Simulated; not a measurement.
**IrRu under changes of volume**

One of the cells (13.924 Å³/atom); the others are scaled copies at fixed shape and fractional positions:

```
CELL_PARAMETERS angstrom
2.72491 0.00000 0.00000
-1.36246 2.35984 0.00000
0.00000 0.00000 4.33070
ATOMIC_POSITIONS crystal
Ir 0.00000 0.00000 0.50000
Ru 0.66667 0.33333 0.00000
```

The cell comes from a database or a generator and needn't be the stable form of this composition.

| Item | Value |
| --- | --- |
| Program | unnamed code |
| Functional | LDA |
| Potentials or basis | all-electron LAPW, scalar-relativistic |
| Cutoff | 283 eV (chosen from the basis error) |
| Basis error allowed | 0.001 eV/atom |
| k mesh | 11 × 11 × 6 |
| Occupations | fermi-dirac, width 0.05 eV |
| Spin | no spin polarisation |

```csv
volume (Å³/atom),energy over the lowest point (meV/atom),pressure (GPa)
13.089,12.67,11.9
13.367,0.00,3.0
13.645,1.91,-4.9
13.924,?,?
14.202,42.97,-18.1
14.481,79.29,-23.5
14.759,124.51,-28.3
```

What does the run at 13.924 Å³/atom give?

Energy over the lowest point 16.74 meV/atom; pressure -11.9 GPa.

Worked out: A Birch-Murnaghan fit of order 3 (a polynomial in V^(-2/3)) to the other rows has its minimum at 13.47 Å³/atom with B0 = V·E''(V) = 388 GPa and B' = 4.9 at fixed shape and positions, which overstates the stiffness. It gives 16.75 meV/atom at 13.924 Å³/atom, against the run's 16.74, and -dE/dV = -11.9 GPa, against -11.9.

Energies are extrapolated to zero smearing.

The runs don't all hold the same shells in valence.

Run times: 7 timed runs behind this (LDA single point; inputs of 2 atoms) needed 18 to 22 s of wall time each (median 21 s), on one thread of AMD EPYC 9R45 (Zen 5). Launch command: `dft run input.yaml --threads 1 --pin off --max-ram 3072MiB --backend cpu --events-out ev --progress --plain --runs-dir out`. The hosts were shared, and the program was a development build.
